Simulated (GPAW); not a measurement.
# MnGe2 (I4/mcm) in GPAW: equation of state with LDA

Aim: the equation of state of MnGe2 with LDA.

Everything below comes from runs of GPAW 26.7.0. Logs are shortened: lines on timing, memory, paths and dates and some standing lists are left out, and cuts for length are marked. The log counts tension as positive stress, the text compression.

### Step 1. The structure

Symmetry: I4/mcm, No. 140, tetragonal system. The conventional cell has a = 5.995 Å, b = 5.995 Å, c = 5.001 Å, α = 90.00°, β = 90.00°, γ = 90.00°. Ge (site symmetry m2m) is surrounded by 4 Mn at 2.58 Å and 3 Ge at 2.69 to 2.94 Å. Around Mn (site symmetry 422) lie 2 Mn at 2.50 Å and 8 Ge at 2.58 Å.

The cell comes from a database or a generator and needn't be the stable form of this composition.

### Step 2. Equation of state, LDA, collinear spin, ferromagnetic start

Contents of run.py:

```python
from ase import Atoms
from ase.eos import EquationOfState
from ase.io import Trajectory
from ase.units import GPa
from gpaw import GPAW, PW

atoms = Atoms(['Ge', 'Ge', 'Ge', 'Ge', 'Mn', 'Mn'],
              cell=[[-2.99733483, 2.99733483, 2.50025332],
                    [2.99733483, -2.99733483, 2.50025332],
                    [2.99733483, 2.99733483, -2.50025332]],
              scaled_positions=[[0.341449185, 0.841449185, 0.18289837],
                                [0.841449185, 0.658550815, 0.5],
                                [0.158550815, 0.341449185, 0.5],
                                [0.658550815, 0.158550815, 0.81710163],
                                [0.25, 0.25, 0.0],
                                [0.75, 0.75, 0.0]],
              pbc=True)
atoms.set_initial_magnetic_moments([0.0, 0.0, 0.0, 0.0, 4.0, 4.0])

traj = Trajectory('eos.traj', 'w')
volumes, energies = [], []
for x in [0.94, 0.96, 0.98, 1.0, 1.02, 1.04, 1.06]:
    a = atoms.copy()
    a.set_cell(atoms.cell * x**(1 / 3), scale_atoms=True)
    calc = GPAW(mode=PW(600),
                xc='LDA',
                kpts={'size': (5, 5, 5), 'gamma': True},
                occupations={'name': 'fermi-dirac', 'width': 0.05},
                nbands=42,
                convergence={'density': 1e-05, 'energy': 1e-05},
                maxiter=150,
                txt=f'eos-{x:.2f}.txt')
    a.calc = calc
    energies.append(a.get_potential_energy(force_consistent=True))
    volumes.append(a.get_volume())
    p = -a.get_stress()[:3].mean() / GPa
    calc.write(f'eos-{x:.2f}.gpw')
    traj.write(a)
    print(f'{x:.2f} {volumes[-1]:10.4f} A^3 {energies[-1]:14.6f} eV {p:9.3f} GPa', flush=True)

v0, e0, B = EquationOfState(volumes, energies, eos='birchmurnaghan').fit()
print(f'V0 = {v0:.4f} A^3, E0 = {e0:.6f} eV, B0 = {B / GPa:.2f} GPa')
```

Potentials or basis: the program's PAW data sets (release 1.2.1) made for this functional, pw.

On the command line:

```console
$ OMP_NUM_THREADS=1 python run.py
```

The log of the run:

```text
__  _  _
 | _ |_)|_||  |
 |__||  | ||/\| - 26.7.0

Input parameters:
  mode=PW(ecut=600.0),
  convergence={'density': 1e-05, 'energy': 1e-05},
  kpts=MonkhorstPack(size=(5, 5, 5), gamma=True),
  maxiter=150,
  nbands=42,
  occupations=Occupations(name='fermi-dirac', width=0.05),
  xc=XC(name='LDA')

Diagonalizing LCAO Hamiltonian
Converting LCAO to pw mode

        Mn Ge

            Ge
        Mn   Ge

Atoms  # Å, Bohr magnetons
|   | symbol |        x |         y |         z |    initial magnetic moments |
|---|--------|----------|-----------|-----------|-----------------------------|
| 0 |     Ge | 2.005090 | -0.931057 |  2.449213 | ( 0.0000,  0.0000,  0.0000) |
| 1 |     Ge | 0.931057 |  2.005090 |  2.449213 | ( 0.0000,  0.0000,  0.0000) |
| 2 |     Ge | 2.005090 |  0.931057 |  0.000000 | ( 0.0000,  0.0000,  0.0000) |
| 3 |     Ge | 0.931057 |  3.867205 | -0.000000 | ( 0.0000,  0.0000,  0.0000) |
| 4 |     Mn | 0.000000 |  0.000000 |  1.224607 | ( 0.0000,  0.0000,  4.0000) |
| 5 |     Mn | 0.000000 |  0.000000 |  3.673820 | ( 0.0000,  0.0000,  4.0000) |

Unit cell  # Å
| periodic |         x |         y |         z |  lengths |     angles |
|----------|-----------|-----------|-----------|----------|------------|
|      yes | -2.936148 |  2.936148 |  2.449213 | 4.820848 | 104.958003 |
|      yes |  2.936148 | -2.936148 |  2.449213 | 4.820848 | 104.958003 |
|      yes |  2.936148 |  2.936148 | -2.449213 | 4.820848 | 118.932445 |

Number of symmetries: 8
Symmetry operations  # r_c * U_cc + t_c -> r_c
|   | kind |            matrix            |
|---|------|------------------------------|
| 0 |  C4  |  1, 1, 1,  0, 0,-1, -1, 0, 0 |
| 1 |  E   |  1, 0, 0,  0, 1, 0,  0, 0, 1 |
| 2 |  C2  |  0, 1, 0,  1, 0, 0, -1,-1,-1 |
| 3 |  S4  |  0, 0, 1, -1,-1,-1,  0, 1, 0 |
| 4 |  C4  |  0, 0,-1,  1, 1, 1,  0,-1, 0 |
| 5 |  σ   |  0,-1, 0, -1, 0, 0,  1, 1, 1 |
| 6 |  i   | -1, 0, 0,  0,-1, 0,  0, 0,-1 |
| 7 |  S4  | -1,-1,-1,  0, 0, 1,  1, 0, 0 |

BZ-sampling:
  Number of BZ points: 125
  Number of IBZ points: 21

  Monkhorst-Pack size: [5, 5, 5]
  Monkhorst-Pack shift: [0, 0, 0]

K-points  # in reciprocal-cell coordinates
|     |                                coordinates |     weight |
|-----|--------------------------------------------|------------|
|   0 | (  0.00000000,   0.00000000,   0.00000000) | 0.00800000 |
|   1 | (  0.20000000,  -0.20000000,   0.00000000) | 0.03200000 |
|   2 | (  0.20000000,  -0.20000000,   0.20000000) | 0.03200000 |
|   3 | (  0.20000000,   0.00000000,   0.00000000) | 0.06400000 |
|   4 | (  0.20000000,   0.20000000,  -0.20000000) | 0.01600000 |
|   5 | (  0.40000000,  -0.40000000,  -0.20000000) | 0.03200000 |
|   6 | (  0.40000000,  -0.40000000,   0.00000000) | 0.03200000 |
|   7 | (  0.40000000,  -0.40000000,   0.20000000) | 0.03200000 |
|   8 | (  0.40000000,  -0.40000000,   0.40000000) | 0.03200000 |
|   9 | (  0.40000000,  -0.20000000,  -0.20000000) | 0.06400000 |
| ... |                                            |            |
|  20 | (  0.40000000,   0.40000000,   0.40000000) | 0.06400000 |

Plane wave coefficients: 2836
Cutoff: 600.0 eV

Spin-components: 2 (collinear spins)
Bands:           42
Projectors:      32
Spin-degeneracy: 1
Datatype:        complex128

Parallelization:
  kpt:    1
  domain: 1
  band:   1

Density:
  Valence electrons: 46.0
  Components: 2
  Grid points: [28 28 28]
  Charge: 0.0  # |e|

Potential:
  Grid points: [28 28 28]

species:
  Ge:
    name:    Germanium
    Z:       32.0
    valence: 4
    core:    28
    charge:  0.0  # [|e|]
    compensation charges:
      type: gauss
      rc: 0.32  # [Å]
      lmax: 2
    cutoffs:
      filter: 1.77  # [Å]
      core: 3.42  # [Å]
    projectors
    | kind |    occ | energy [eV] | rcut [Å] |
    |------|--------|-------------|----------|
    |   4s |  2.000 |     -11.940 |    1.005 |
    |   4p |  2.000 |      -4.047 |    1.005 |
    |    s |        |      15.272 |    1.005 |
    |    p |        |      23.164 |    1.005 |
    |    d |        |       0.000 |    1.005 |

    Using partial waves for Ge as LCAO basis

  Mn:
    name:    Manganese
    Z:       25.0
    valence: 15
    core:    10
    charge:  0.0  # [|e|]
    compensation charges:
      type: gauss
      rc: 0.38  # [Å]
      lmax: 2
    cutoffs:
      filter: 2.14  # [Å]
      core: 0.86  # [Å]
    projectors
    | kind |    occ | energy [eV] | rcut [Å] |
    |------|--------|-------------|----------|
    |   3s |  2.000 |     -85.387 |    1.275 |
    |   4s |  2.000 |      -5.282 |    1.275 |
    |   3p |  6.000 |     -54.493 |    1.281 |
    |   4p |  0.000 |      -1.471 |    1.281 |
    |   3d |  5.000 |      -7.009 |    1.138 |
    |    d |        |      20.203 |    1.138 |

    Using partial waves for Mn as LCAO basis

Reference energy: -290982.214805  # eV

eigensolver:
  PPCG
  Converge bands: occupied
  niter=2

density mixing:
  MSR1-Mixer
  Pratt-step length: 0.05
  Maximum mixing coefficient: 0.75
  Old densities: 10
  SVD Regularization: 0.005
  Good broyden scale: 1.0
  Trust region scale: 1.0
  Backstep threshold: 4.0
  History deletion threshold: 6.0
  Fourier metric: weight=20.0, sigma=0.015

occupation numbers:
  Fermi-Dirac:
    width: 0.0500  # eV

poisson solver:
  ecut: 4800.0  # eV

xc functional:
  name: None

convergence criteria:
- Maximum integral of absolute [dens]ity change: 1e-05 electrons / valence electron
- Maximum [total energy] change in last 3 cyles: 1e-05 eV / valence electron
- Maximum integral of absolute [eigenst]ate change: 4e-08 eV^2 / valence electron
maximum number of iterations: 150

SCF iterations
|iter     | |      energy | eigst |  dens |  magmom |
|---------|-|-------------|-------|-------|---------|
|iter:   1| |  -44.101660 | +0.26 |       |  +8.0153|
|iter:   2| |  -43.021538 | -1.81 | -0.74 |  +7.8327|
|iter:   3| |  -42.475841 | -1.78 | -0.83 |  +6.8343|
|iter:   4| |  -42.854414 | -2.35 | -1.04 |  +5.0631|
|iter:   5| |  -43.071387 | -2.73 | -1.39 |  +3.7468|
|iter:   6| |  -43.177429 | -2.80 | -1.62 |  +2.4080|
|iter:   7| |  -43.192451 | -3.22 | -1.79 |  +2.2282|
|iter:   8| |  -43.190685 | -3.61 | -1.95 |  +2.0495|
|iter:   9| |  -43.190900 | -5.30 | -2.81 |  +2.0862|
|iter:  10| |  -43.190896c| -6.13 | -3.19 |  +2.0884|
|iter:  11| |  -43.190843c| -6.71 | -3.77 |  +2.0814|
|iter:  12| |  -43.190834c| -7.83c| -4.40 |  +2.0796|
|iter:  13| |  -43.190838c| -8.15c| -4.93 |  +2.0800|
|iter:  14| |  -43.190838c| -8.99c| -5.43c|  +2.0801|

Converged in 14 steps
Energy contributions relative to reference atoms: (reference = -290982.214805)

Energy contributions:
  Kinetic:          50.063727
  Coulomb:         -40.796537
  Zero:              0.387564
  External:          0.000000
  Xc:              -52.827066
  Entropy:          -0.037052
  Spinorbit:         0.000000
  ----------------------------
  Free energy:     -43.209364
  Extrapolated:    -43.190838

dipole moment: (-13.333776, -13.333776, 11.123102)  # |e|*Ang

Total magnetic moment: (0.000000, 0.000000, 2.080091)

Local magnetic moments
|        x |        y |         z |
|----------|----------|-----------|
| 0.000000 | 0.000000 | -0.029743 |  # Ge   0
| 0.000000 | 0.000000 | -0.029743 |  # Ge   1
| 0.000000 | 0.000000 | -0.029743 |  # Ge   2
| 0.000000 | 0.000000 | -0.029743 |  # Ge   3
| 0.000000 | 0.000000 |  1.135101 |  # Mn   4
| 0.000000 | 0.000000 |  1.135101 |  # Mn   5

Fermi level: 9.822
Eigenvalues  # (at kpt = [0.000, 0.000, 0.000])
| band index |      eig [eV] | occ [0-1] |      eig [eV] | occ [0-1] |
|------------|---------------|-----------|---------------|-----------|
|          0 |       -68.935 |     1.000 |       -67.712 |     1.000 |
|        ... |               |           |               |           |
|         16 |         6.772 |     1.000 |         7.017 |     1.000 |
|         17 |         7.453 |     1.000 |         7.469 |     1.000 |
|         18 |         7.453 |     1.000 |         7.469 |     1.000 |
|         19 |         7.496 |     1.000 |         8.095 |     1.000 |
|         20 |         8.128 |     1.000 |         8.219 |     1.000 |
|         21 |         8.130 |     1.000 |         8.502 |     1.000 |
[... 8 lines left out ...]
|         30 |        15.292 |     0.000 |        15.406 |     0.000 |
|         31 |        15.366 |     0.000 |        15.406 |     0.000 |
|        ... |               |           |               |           |
|         41 |        25.297 |     0.000 |        25.282 |     0.000 |

No gap
No difference between direct/indirect transitions

Stress tensor  # eV/Ang^3
|         x |         y |        z |
|-----------|-----------|----------|
|  0.033120 | -0.000000 | 0.000000 |
| -0.000000 |  0.033120 | 0.000000 |
|  0.000000 |  0.000000 | 0.025396 |

# Writing to eos-0.94.gpw (mode='')
```

It took 14 min on 1 thread of Arm Neoverse V2, shared host; peak memory 0.61 GiB.

Results:

| Property | Result |
| --- | --- |
| Equilibrium volume | 13.62 Å³/atom (rough: see the caveat) |
| Bulk modulus at fixed shape and positions | 164 GPa (rough) |

Energy against volume, from the lowest point:
```tsv
volume (Å³/atom)	energy (meV/atom)
14.076	0.00
14.376	11.55
14.675	27.58
14.975	47.37
15.274	70.26
15.574	95.81
15.873	123.49
```

Caveat: the minimum lies near or beyond the end of the volumes run; the cell was scaled at fixed shape and fractional positions, which overstates the stiffness of a crystal with free parameters, most of all of layers and chains.
